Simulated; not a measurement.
# H₂Br (doublet): PBE, r2SCAN, PBE0, B3LYP, r2SCANh, wB97M-V over a scan of the distance Br1–H2 along a hydrogen transfer, cc-pVDZ, part 2 of 3

Gaussian basis; cc-pVDZ, all electrons in the functionals. The steps go on from the part before.

### Step 15. PBE0, 1.538 Å

Input file in.yaml:

```yaml
crystal:
  periodic: [false, false, false]
  atoms:
    - {symbol: Br, position_ang: [0.000000, 0.000000, -1.326000]}
    - {symbol: H, position_ang: [0.000000, 0.000000, 0.212000]}
    - {symbol: H, position_ang: [0.000000, 0.000000, 1.114000]}
basis:
  gaussian: {orbitals: cc-pVDZ}
magnetization: {spin_polarized: true, initial_magnetization: 1}
hamiltonian: {xc: {name: PBE0}}
output: {forces: true, orbitals: {seedname: orbitals}}
```

On the command line:

```bash
$ dft run in.yaml --threads 1 --pin off --events-out ev --progress --plain --max-ram 2560MiB --backend cpu
```

The program printed:

```text
Functional definition: PBE0
  name "PBE0"
  cite "Adamo & Barone, J. Chem. Phys. 110, 6158 (1999) doi:10.1063/1.478522"
  cite "Perdew, Burke & Ernzerhof, Phys. Rev. Lett. 77, 3865 (1996) doi:10.1103/PhysRevLett.77.3865"
  parent pbe
  parameter a = 0.25
  parameter kappa = 0.804
  parameter beta = 0.06672455060314922
  exchange = (1 - a)*pbe_x(kappa = kappa, mu = beta*pi^2/3) + a*exact_x
  correlation = pbe_c(beta = beta)
401 factors; integrals over basis functions are off by at most 1.1e-3 eV
mean field evaluation 1: about -70067.3998 eV, gradient 3.2e0 eV
mean field evaluation 2: about -70067.4978 eV, gradient 1.5e0 eV
mean field evaluation 4: about -70067.5139 eV, gradient 6.8e-1 eV
mean field evaluation 8: about -70067.5470 eV, gradient 1.9e-2 eV
mean field evaluation 16: about -70067.5470 eV, gradient 1.5e-5 eV
mean field -70067.54702750 eV, -2574.9348597713 hartree, gradient 1.4e-5 eV, S^2 0.758155; 0 other end points of the search recorded, 0 dependent functions left out
the calculation of the forces begins
reference -70067.54704244 eV, -2574.9348603203 hartree; 19, 18 occupied and 18, 19 virtual orbitals, 401 factors
Total energy: -70067.54704244 eV, -2574.9348603203 hartree
Atom 0 at     0.000000     0.000000    -1.326000 Å, force    -0.000000    -0.000000    -1.790968 eV/Å
Atom 1 at     0.000000     0.000000     0.212000 Å, force     0.000000    -0.000000     1.398898 eV/Å
Atom 2 at     0.000000     0.000000     1.114000 Å, force     0.000000     0.000000     0.392069 eV/Å
Dipole moment:     0.000000     0.000000     0.258671 e Å
```

Run time: 1.2 s. Hardware: 1 thread of AMD EPYC 7R13, shared host.

From the report: ⟨S²⟩ of the determinant 0.758 (pure doublet: 0.75).

From 1.421 Å: -21.7 kJ/mol.

### Step 16. PBE0, 1.577 Å

Input file in.yaml:

```yaml
crystal:
  periodic: [false, false, false]
  atoms:
    - {symbol: Br, position_ang: [0.000000, 0.000000, -1.339000]}
    - {symbol: H, position_ang: [0.000000, 0.000000, 0.238000]}
    - {symbol: H, position_ang: [0.000000, 0.000000, 1.101000]}
basis:
  gaussian: {orbitals: cc-pVDZ}
magnetization: {spin_polarized: true, initial_magnetization: 1}
hamiltonian: {xc: {name: PBE0}}
output: {forces: true, orbitals: {seedname: orbitals}}
```

Same command.

The program printed:

```text
Functional definition: PBE0
  name "PBE0"
  cite "Adamo & Barone, J. Chem. Phys. 110, 6158 (1999) doi:10.1063/1.478522"
  cite "Perdew, Burke & Ernzerhof, Phys. Rev. Lett. 77, 3865 (1996) doi:10.1103/PhysRevLett.77.3865"
  parent pbe
  parameter a = 0.25
  parameter kappa = 0.804
  parameter beta = 0.06672455060314922
  exchange = (1 - a)*pbe_x(kappa = kappa, mu = beta*pi^2/3) + a*exact_x
  correlation = pbe_c(beta = beta)
401 factors; integrals over basis functions are off by at most 1.4e-3 eV
mean field evaluation 1: about -70067.4595 eV, gradient 3.1e0 eV
mean field evaluation 2: about -70067.5484 eV, gradient 1.4e0 eV
mean field evaluation 4: about -70067.5904 eV, gradient 6.9e-1 eV
mean field evaluation 8: about -70067.5949 eV, gradient 2.6e-2 eV
mean field evaluation 16: about -70066.5551 eV, gradient 5.5e0 eV
mean field -70067.59486772 eV, -2574.9366178670 hartree, gradient 1.6e-5 eV, S^2 0.757839; 1 other end points of the search recorded, 0 dependent functions left out
the calculation of the forces begins
reference -70067.59488232 eV, -2574.9366184038 hartree; 19, 18 occupied and 18, 19 virtual orbitals, 401 factors
Total energy: -70067.59488232 eV, -2574.9366184038 hartree
Atom 0 at     0.000000     0.000000    -1.339000 Å, force    -0.000000    -0.000000    -1.625301 eV/Å
Atom 1 at     0.000000     0.000000     0.238000 Å, force    -0.000000     0.000000     1.038951 eV/Å
Atom 2 at     0.000000     0.000000     1.101000 Å, force     0.000000     0.000000     0.586350 eV/Å
Dipole moment:     0.000000     0.000000     0.254827 e Å
```

Wall time 2 s (1 thread of AMD EPYC 7R13, shared host).

From the report: ⟨S²⟩ of the determinant 0.758 (pure doublet: 0.75).

From 1.421 Å: -26.3 kJ/mol.

### Step 17. B3LYP, 1.421 Å

Input file in.yaml:

```yaml
crystal:
  periodic: [false, false, false]
  atoms:
    - {symbol: Br, position_ang: [0.000000, 0.000000, -1.286867]}
    - {symbol: H, position_ang: [0.000000, 0.000000, 0.133733]}
    - {symbol: H, position_ang: [0.000000, 0.000000, 1.153133]}
basis:
  gaussian: {orbitals: cc-pVDZ}
magnetization: {spin_polarized: true, initial_magnetization: 1}
hamiltonian: {xc: {name: B3LYP}}
```

Launched as before.

The program printed, cut to the lines that bear on the results:

```text
Functional definition: B3LYP
  name "B3LYP"
  cite "Stephens, Devlin, Chabalowski & Frisch, J. Phys. Chem. 98, 11623 (1994) doi:10.1021/j100096a001"
  cite "Becke, Phys. Rev. A 38, 3098 (1988) doi:10.1103/PhysRevA.38.3098"
  cite "Lee, Yang & Parr, Phys. Rev. B 37, 785 (1988) doi:10.1103/PhysRevB.37.785"
  cite "Vosko, Wilk & Nusair, Can. J. Phys. 58, 1200 (1980) doi:10.1139/p80-159"
[...]
405 factors; integrals over basis functions are off by at most 1.1e-3 eV
[...]
mean field -70076.37181144 eV, -2575.2591645995 hartree, gradient 8.5e-5 eV, S^2 0.755344; 0 other end points of the search recorded, 0 dependent functions left out
reference -70076.37196939 eV, -2575.2591704043 hartree; 19, 18 occupied and 18, 19 virtual orbitals, 405 factors
Total energy: -70076.37196939 eV, -2575.2591704043 hartree
```

It took 0.94 s on 1 thread of AMD EPYC 7R13, shared host.

From the report: ⟨S²⟩ of the determinant 0.755 (pure doublet: 0.75).

### Step 18. B3LYP, 1.460 Å

Input file in.yaml:

```yaml
crystal:
  periodic: [false, false, false]
  atoms:
    - {symbol: Br, position_ang: [0.000000, 0.000000, -1.300000]}
    - {symbol: H, position_ang: [0.000000, 0.000000, 0.160000]}
    - {symbol: H, position_ang: [0.000000, 0.000000, 1.140000]}
basis:
  gaussian: {orbitals: cc-pVDZ}
magnetization: {spin_polarized: true, initial_magnetization: 1}
hamiltonian: {xc: {name: B3LYP}}
```

The command is unchanged.

The program printed, cut to the lines that bear on the results:

```text
Functional definition: B3LYP
  name "B3LYP"
  cite "Stephens, Devlin, Chabalowski & Frisch, J. Phys. Chem. 98, 11623 (1994) doi:10.1021/j100096a001"
  cite "Becke, Phys. Rev. A 38, 3098 (1988) doi:10.1103/PhysRevA.38.3098"
  cite "Lee, Yang & Parr, Phys. Rev. B 37, 785 (1988) doi:10.1103/PhysRevB.37.785"
  cite "Vosko, Wilk & Nusair, Can. J. Phys. 58, 1200 (1980) doi:10.1139/p80-159"
[...]
403 factors; integrals over basis functions are off by at most 1.1e-3 eV
[...]
mean field -70076.47482824 eV, -2575.2629503973 hartree, gradient 2.1e-5 eV, S^2 0.755938; 0 other end points of the search recorded, 0 dependent functions left out
reference -70076.47498397 eV, -2575.2629561202 hartree; 19, 18 occupied and 18, 19 virtual orbitals, 403 factors
Total energy: -70076.47498397 eV, -2575.2629561202 hartree
```

Run time: 0.88 s. Hardware: 1 thread of AMD EPYC 7R13, shared host.

From the report: ⟨S²⟩ of the determinant 0.756 (pure doublet: 0.75).

From 1.421 Å: -9.9 kJ/mol.

### Step 19. B3LYP, 1.499 Å

Input file in.yaml:

```yaml
crystal:
  periodic: [false, false, false]
  atoms:
    - {symbol: Br, position_ang: [0.000000, 0.000000, -1.313000]}
    - {symbol: H, position_ang: [0.000000, 0.000000, 0.186000]}
    - {symbol: H, position_ang: [0.000000, 0.000000, 1.127000]}
basis:
  gaussian: {orbitals: cc-pVDZ}
magnetization: {spin_polarized: true, initial_magnetization: 1}
hamiltonian: {xc: {name: B3LYP}}
```

The command is unchanged.

The program printed, cut to the lines that bear on the results:

```text
Functional definition: B3LYP
  name "B3LYP"
  cite "Stephens, Devlin, Chabalowski & Frisch, J. Phys. Chem. 98, 11623 (1994) doi:10.1021/j100096a001"
  cite "Becke, Phys. Rev. A 38, 3098 (1988) doi:10.1103/PhysRevA.38.3098"
  cite "Lee, Yang & Parr, Phys. Rev. B 37, 785 (1988) doi:10.1103/PhysRevB.37.785"
  cite "Vosko, Wilk & Nusair, Can. J. Phys. 58, 1200 (1980) doi:10.1139/p80-159"
[...]
401 factors; integrals over basis functions are off by at most 1.3e-3 eV
[...]
mean field -70076.56039998 eV, -2575.2660951005 hartree, gradient 2.1e-5 eV, S^2 0.756289; 0 other end points of the search recorded, 0 dependent functions left out
reference -70076.56055331 eV, -2575.2661007355 hartree; 19, 18 occupied and 18, 19 virtual orbitals, 401 factors
Total energy: -70076.56055331 eV, -2575.2661007355 hartree
```

It took 1 s on 1 thread of AMD EPYC 7R13, shared host.

From the report: ⟨S²⟩ of the determinant 0.756 (pure doublet: 0.75).

From 1.421 Å: -18.2 kJ/mol.

### Step 20. B3LYP, 1.538 Å

Input file in.yaml:

```yaml
crystal:
  periodic: [false, false, false]
  atoms:
    - {symbol: Br, position_ang: [0.000000, 0.000000, -1.326000]}
    - {symbol: H, position_ang: [0.000000, 0.000000, 0.212000]}
    - {symbol: H, position_ang: [0.000000, 0.000000, 1.114000]}
basis:
  gaussian: {orbitals: cc-pVDZ}
magnetization: {spin_polarized: true, initial_magnetization: 1}
hamiltonian: {xc: {name: B3LYP}}
```

The command is unchanged.

The program printed, cut to the lines that bear on the results:

```text
Functional definition: B3LYP
  name "B3LYP"
  cite "Stephens, Devlin, Chabalowski & Frisch, J. Phys. Chem. 98, 11623 (1994) doi:10.1021/j100096a001"
  cite "Becke, Phys. Rev. A 38, 3098 (1988) doi:10.1103/PhysRevA.38.3098"
  cite "Lee, Yang & Parr, Phys. Rev. B 37, 785 (1988) doi:10.1103/PhysRevB.37.785"
  cite "Vosko, Wilk & Nusair, Can. J. Phys. 58, 1200 (1980) doi:10.1139/p80-159"
[...]
401 factors; integrals over basis functions are off by at most 1.1e-3 eV
[...]
mean field -70076.63268557 eV, -2575.2687515471 hartree, gradient 2.8e-5 eV, S^2 0.756336; 0 other end points of the search recorded, 0 dependent functions left out
reference -70076.63283647 eV, -2575.2687570923 hartree; 19, 18 occupied and 18, 19 virtual orbitals, 401 factors
Total energy: -70076.63283647 eV, -2575.2687570923 hartree
```

It took 0.92 s on 1 thread of AMD EPYC 7R13, shared host.

From the report: ⟨S²⟩ of the determinant 0.756 (pure doublet: 0.75).

From 1.421 Å: -25.2 kJ/mol.

### Step 21. B3LYP, 1.577 Å

Input file in.yaml:

```yaml
crystal:
  periodic: [false, false, false]
  atoms:
    - {symbol: Br, position_ang: [0.000000, 0.000000, -1.339000]}
    - {symbol: H, position_ang: [0.000000, 0.000000, 0.238000]}
    - {symbol: H, position_ang: [0.000000, 0.000000, 1.101000]}
basis:
  gaussian: {orbitals: cc-pVDZ}
magnetization: {spin_polarized: true, initial_magnetization: 1}
hamiltonian: {xc: {name: B3LYP}}
```

Same command.

The program printed, cut to the lines that bear on the results:

```text
Functional definition: B3LYP
  name "B3LYP"
  cite "Stephens, Devlin, Chabalowski & Frisch, J. Phys. Chem. 98, 11623 (1994) doi:10.1021/j100096a001"
  cite "Becke, Phys. Rev. A 38, 3098 (1988) doi:10.1103/PhysRevA.38.3098"
  cite "Lee, Yang & Parr, Phys. Rev. B 37, 785 (1988) doi:10.1103/PhysRevB.37.785"
  cite "Vosko, Wilk & Nusair, Can. J. Phys. 58, 1200 (1980) doi:10.1139/p80-159"
[...]
401 factors; integrals over basis functions are off by at most 1.4e-3 eV
[...]
mean field -70076.69140661 eV, -2575.2709095054 hartree, gradient 2.0e-5 eV, S^2 0.756075; 1 other end points of the search recorded, 0 dependent functions left out
reference -70076.69155517 eV, -2575.2709149649 hartree; 19, 18 occupied and 18, 19 virtual orbitals, 401 factors
Total energy: -70076.69155517 eV, -2575.2709149649 hartree
```

Wall time 1.5 s (1 thread of AMD EPYC 7R13, shared host).

From the report: ⟨S²⟩ of the determinant 0.756 (pure doublet: 0.75).

From 1.421 Å: -30.8 kJ/mol.

### Step 22. r2SCANh, 1.421 Å

Input file in.yaml:

```yaml
crystal:
  periodic: [false, false, false]
  atoms:
    - {symbol: Br, position_ang: [0.000000, 0.000000, -1.286867]}
    - {symbol: H, position_ang: [0.000000, 0.000000, 0.133733]}
    - {symbol: H, position_ang: [0.000000, 0.000000, 1.153133]}
basis:
  gaussian: {orbitals: cc-pVDZ}
magnetization: {spin_polarized: true, initial_magnetization: 1}
hamiltonian: {xc: {name: r2SCANh}}
```

Launched as before.

The program printed, cut to the lines that bear on the results:

```text
Functional definition: r2SCANh
  name "r2SCANh"
  cite "Bursch, Neugebauer, Ehlert & Grimme, J. Chem. Phys. 156, 134105 (2022) doi:10.1063/5.0086040"
  cite "Furness, Kaplan, Ning, Perdew & Sun, J. Phys. Chem. Lett. 11, 8208 (2020) doi:10.1021/acs.jpclett.0c02405"
  cite "Furness, Kaplan, Ning, Perdew & Sun, J. Phys. Chem. Lett. 11, 9248 (2020) doi:10.1021/acs.jpclett.0c03077"
  parent r2scan
[...]
405 factors; integrals over basis functions are off by at most 1.1e-3 eV
[...]
mean field -70075.09658133 eV, -2575.2123007575 hartree, gradient 2.0e-5 eV, S^2 0.757005; 0 other end points of the search recorded, 0 dependent functions left out
reference -70075.09658766 eV, -2575.2123009900 hartree; 19, 18 occupied and 18, 19 virtual orbitals, 405 factors
Total energy: -70075.09658766 eV, -2575.2123009900 hartree
```

Run time: 1.5 s. Hardware: 1 thread of AMD EPYC 7R13, shared host.

From the report: ⟨S²⟩ of the determinant 0.757 (pure doublet: 0.75).

### Step 23. r2SCANh, 1.460 Å

Input file in.yaml:

```yaml
crystal:
  periodic: [false, false, false]
  atoms:
    - {symbol: Br, position_ang: [0.000000, 0.000000, -1.300000]}
    - {symbol: H, position_ang: [0.000000, 0.000000, 0.160000]}
    - {symbol: H, position_ang: [0.000000, 0.000000, 1.140000]}
basis:
  gaussian: {orbitals: cc-pVDZ}
magnetization: {spin_polarized: true, initial_magnetization: 1}
hamiltonian: {xc: {name: r2SCANh}}
```

The command is unchanged.

The program printed, cut to the lines that bear on the results:

```text
Functional definition: r2SCANh
  name "r2SCANh"
  cite "Bursch, Neugebauer, Ehlert & Grimme, J. Chem. Phys. 156, 134105 (2022) doi:10.1063/5.0086040"
  cite "Furness, Kaplan, Ning, Perdew & Sun, J. Phys. Chem. Lett. 11, 8208 (2020) doi:10.1021/acs.jpclett.0c02405"
  cite "Furness, Kaplan, Ning, Perdew & Sun, J. Phys. Chem. Lett. 11, 9248 (2020) doi:10.1021/acs.jpclett.0c03077"
  parent r2scan
[...]
403 factors; integrals over basis functions are off by at most 1.1e-3 eV
[...]
mean field -70075.18240223 eV, -2575.2154546174 hartree, gradient 2.5e-5 eV, S^2 0.758051; 0 other end points of the search recorded, 0 dependent functions left out
reference -70075.18240850 eV, -2575.2154548478 hartree; 19, 18 occupied and 18, 19 virtual orbitals, 403 factors
Total energy: -70075.18240850 eV, -2575.2154548478 hartree
```

Wall time 1.5 s (1 thread of AMD EPYC 7R13, shared host).

From the report: ⟨S²⟩ of the determinant 0.758 (pure doublet: 0.75).

From 1.421 Å: -8.3 kJ/mol.

### Step 24. r2SCANh, 1.499 Å

Input file in.yaml:

```yaml
crystal:
  periodic: [false, false, false]
  atoms:
    - {symbol: Br, position_ang: [0.000000, 0.000000, -1.313000]}
    - {symbol: H, position_ang: [0.000000, 0.000000, 0.186000]}
    - {symbol: H, position_ang: [0.000000, 0.000000, 1.127000]}
basis:
  gaussian: {orbitals: cc-pVDZ}
magnetization: {spin_polarized: true, initial_magnetization: 1}
hamiltonian: {xc: {name: r2SCANh}}
```

The command is unchanged.

The program printed, cut to the lines that bear on the results:

```text
Functional definition: r2SCANh
  name "r2SCANh"
  cite "Bursch, Neugebauer, Ehlert & Grimme, J. Chem. Phys. 156, 134105 (2022) doi:10.1063/5.0086040"
  cite "Furness, Kaplan, Ning, Perdew & Sun, J. Phys. Chem. Lett. 11, 8208 (2020) doi:10.1021/acs.jpclett.0c02405"
  cite "Furness, Kaplan, Ning, Perdew & Sun, J. Phys. Chem. Lett. 11, 9248 (2020) doi:10.1021/acs.jpclett.0c03077"
  parent r2scan
[...]
401 factors; integrals over basis functions are off by at most 1.3e-3 eV
[...]
mean field -70075.25001682 eV, -2575.2179394078 hartree, gradient 7.9e-5 eV, S^2 0.758817; 0 other end points of the search recorded, 0 dependent functions left out
reference -70075.25002302 eV, -2575.2179396356 hartree; 19, 18 occupied and 18, 19 virtual orbitals, 401 factors
Total energy: -70075.25002302 eV, -2575.2179396356 hartree
```

Run time: 2 s. Hardware: 1 thread of AMD EPYC 7R13, shared host.

From the report: ⟨S²⟩ of the determinant 0.759 (pure doublet: 0.75).

From 1.421 Å: -14.8 kJ/mol.

### Step 25. r2SCANh, 1.538 Å

Input file in.yaml:

```yaml
crystal:
  periodic: [false, false, false]
  atoms:
    - {symbol: Br, position_ang: [0.000000, 0.000000, -1.326000]}
    - {symbol: H, position_ang: [0.000000, 0.000000, 0.212000]}
    - {symbol: H, position_ang: [0.000000, 0.000000, 1.114000]}
basis:
  gaussian: {orbitals: cc-pVDZ}
magnetization: {spin_polarized: true, initial_magnetization: 1}
hamiltonian: {xc: {name: r2SCANh}}
```

Launched as before.

The program printed, cut to the lines that bear on the results:

```text
Functional definition: r2SCANh
  name "r2SCANh"
  cite "Bursch, Neugebauer, Ehlert & Grimme, J. Chem. Phys. 156, 134105 (2022) doi:10.1063/5.0086040"
  cite "Furness, Kaplan, Ning, Perdew & Sun, J. Phys. Chem. Lett. 11, 8208 (2020) doi:10.1021/acs.jpclett.0c02405"
  cite "Furness, Kaplan, Ning, Perdew & Sun, J. Phys. Chem. Lett. 11, 9248 (2020) doi:10.1021/acs.jpclett.0c03077"
  parent r2scan
[...]
401 factors; integrals over basis functions are off by at most 1.1e-3 eV
[...]
mean field -70075.30464486 eV, -2575.2199469510 hartree, gradient 7.5e-5 eV, S^2 0.759159; 0 other end points of the search recorded, 0 dependent functions left out
reference -70075.30465098 eV, -2575.2199471760 hartree; 19, 18 occupied and 18, 19 virtual orbitals, 401 factors
Total energy: -70075.30465098 eV, -2575.2199471760 hartree
```

Run time: 1.6 s. Hardware: 1 thread of AMD EPYC 7R13, shared host.

From the report: ⟨S²⟩ of the determinant 0.759 (pure doublet: 0.75).

From 1.421 Å: -20.1 kJ/mol.

### Step 26. r2SCANh, 1.577 Å

Input file in.yaml:

```yaml
crystal:
  periodic: [false, false, false]
  atoms:
    - {symbol: Br, position_ang: [0.000000, 0.000000, -1.339000]}
    - {symbol: H, position_ang: [0.000000, 0.000000, 0.238000]}
    - {symbol: H, position_ang: [0.000000, 0.000000, 1.101000]}
basis:
  gaussian: {orbitals: cc-pVDZ}
magnetization: {spin_polarized: true, initial_magnetization: 1}
hamiltonian: {xc: {name: r2SCANh}}
```

Launched as before.

The program printed, cut to the lines that bear on the results:

```text
Functional definition: r2SCANh
  name "r2SCANh"
  cite "Bursch, Neugebauer, Ehlert & Grimme, J. Chem. Phys. 156, 134105 (2022) doi:10.1063/5.0086040"
  cite "Furness, Kaplan, Ning, Perdew & Sun, J. Phys. Chem. Lett. 11, 8208 (2020) doi:10.1021/acs.jpclett.0c02405"
  cite "Furness, Kaplan, Ning, Perdew & Sun, J. Phys. Chem. Lett. 11, 9248 (2020) doi:10.1021/acs.jpclett.0c03077"
  parent r2scan
[...]
401 factors; integrals over basis functions are off by at most 1.4e-3 eV
[...]
mean field -70075.34711976 eV, -2575.2215078749 hartree, gradient 8.6e-5 eV, S^2 0.759021; 0 other end points of the search recorded, 0 dependent functions left out
reference -70075.34712581 eV, -2575.2215080973 hartree; 19, 18 occupied and 18, 19 virtual orbitals, 401 factors
Total energy: -70075.34712581 eV, -2575.2215080973 hartree
```

Wall time 2.4 s (1 thread of AMD EPYC 7R13, shared host).

From the report: ⟨S²⟩ of the determinant 0.759 (pure doublet: 0.75).

From 1.421 Å: -24.2 kJ/mol.

### Step 27. wB97M-V, 1.421 Å

Input file in.yaml:

```yaml
crystal:
  periodic: [false, false, false]
  atoms:
    - {symbol: Br, position_ang: [0.000000, 0.000000, -1.286867]}
    - {symbol: H, position_ang: [0.000000, 0.000000, 0.133733]}
    - {symbol: H, position_ang: [0.000000, 0.000000, 1.153133]}
basis:
  gaussian: {orbitals: cc-pVDZ}
magnetization: {spin_polarized: true, initial_magnetization: 1}
hamiltonian: {xc: {name: wB97M-V}}
output: {orbitals: {seedname: orbitals}}
```

Same command.

The program printed, cut to the lines that bear on the results:

```text
Functional definition: wB97M-V
  name "wB97M-V"
  cite "Mardirossian & Head-Gordon, J. Chem. Phys. 144, 214110 (2016) doi:10.1063/1.4952647"
  cite "Becke, J. Chem. Phys. 107, 8554 (1997) doi:10.1063/1.475007"
  cite "Vydrov & Van Voorhis, J. Chem. Phys. 133, 244103 (2010) doi:10.1063/1.3521275"
  # Of w^i u^j: cxij and so on, Table III.
[...]
  gx(w, u) = 1 - cx + cx01*u + cx10*w
[...]
405 factors; integrals over basis functions are off by at most 1.1e-3 eV
89 factors; integrals over basis functions are off by at most 1.4e-5 eV
[...]
mean field -70071.06097539 eV, -2575.0639949746 hartree, gradient 3.9e-5 eV, S^2 0.755637; 0 other end points of the search recorded, 0 dependent functions left out
reference -70071.06099952 eV, -2575.0639958613 hartree; 19, 18 occupied and 18, 19 virtual orbitals, 405 factors
Total energy: -70071.06099952 eV, -2575.0639958613 hartree
```

Wall time 2.8 s (1 thread of AMD EPYC 7R13, shared host).

From the report: ⟨S²⟩ of the determinant 0.756 (pure doublet: 0.75).

### Step 28. wB97M-V, 1.460 Å

Input file in.yaml:

```yaml
crystal:
  periodic: [false, false, false]
  atoms:
    - {symbol: Br, position_ang: [0.000000, 0.000000, -1.300000]}
    - {symbol: H, position_ang: [0.000000, 0.000000, 0.160000]}
    - {symbol: H, position_ang: [0.000000, 0.000000, 1.140000]}
basis:
  gaussian: {orbitals: cc-pVDZ}
magnetization: {spin_polarized: true, initial_magnetization: 1}
hamiltonian: {xc: {name: wB97M-V}}
output: {orbitals: {seedname: orbitals}}
```

Launched as before.

The program printed, cut to the lines that bear on the results:

```text
Functional definition: wB97M-V
  name "wB97M-V"
  cite "Mardirossian & Head-Gordon, J. Chem. Phys. 144, 214110 (2016) doi:10.1063/1.4952647"
  cite "Becke, J. Chem. Phys. 107, 8554 (1997) doi:10.1063/1.475007"
  cite "Vydrov & Van Voorhis, J. Chem. Phys. 133, 244103 (2010) doi:10.1063/1.3521275"
  # Of w^i u^j: cxij and so on, Table III.
[...]
  gx(w, u) = 1 - cx + cx01*u + cx10*w
[...]
403 factors; integrals over basis functions are off by at most 1.1e-3 eV
89 factors; integrals over basis functions are off by at most 1.4e-5 eV
[...]
mean field -70071.15517183 eV, -2575.0674566299 hartree, gradient 2.2e-5 eV, S^2 0.756402; 0 other end points of the search recorded, 0 dependent functions left out
reference -70071.15519597 eV, -2575.0674575172 hartree; 19, 18 occupied and 18, 19 virtual orbitals, 403 factors
Total energy: -70071.15519597 eV, -2575.0674575172 hartree
```

Run time: 3.1 s. Hardware: 1 thread of AMD EPYC 7R13, shared host.

From the report: ⟨S²⟩ of the determinant 0.756 (pure doublet: 0.75).

From 1.421 Å: -9.1 kJ/mol.

[end of part 2 of 3]
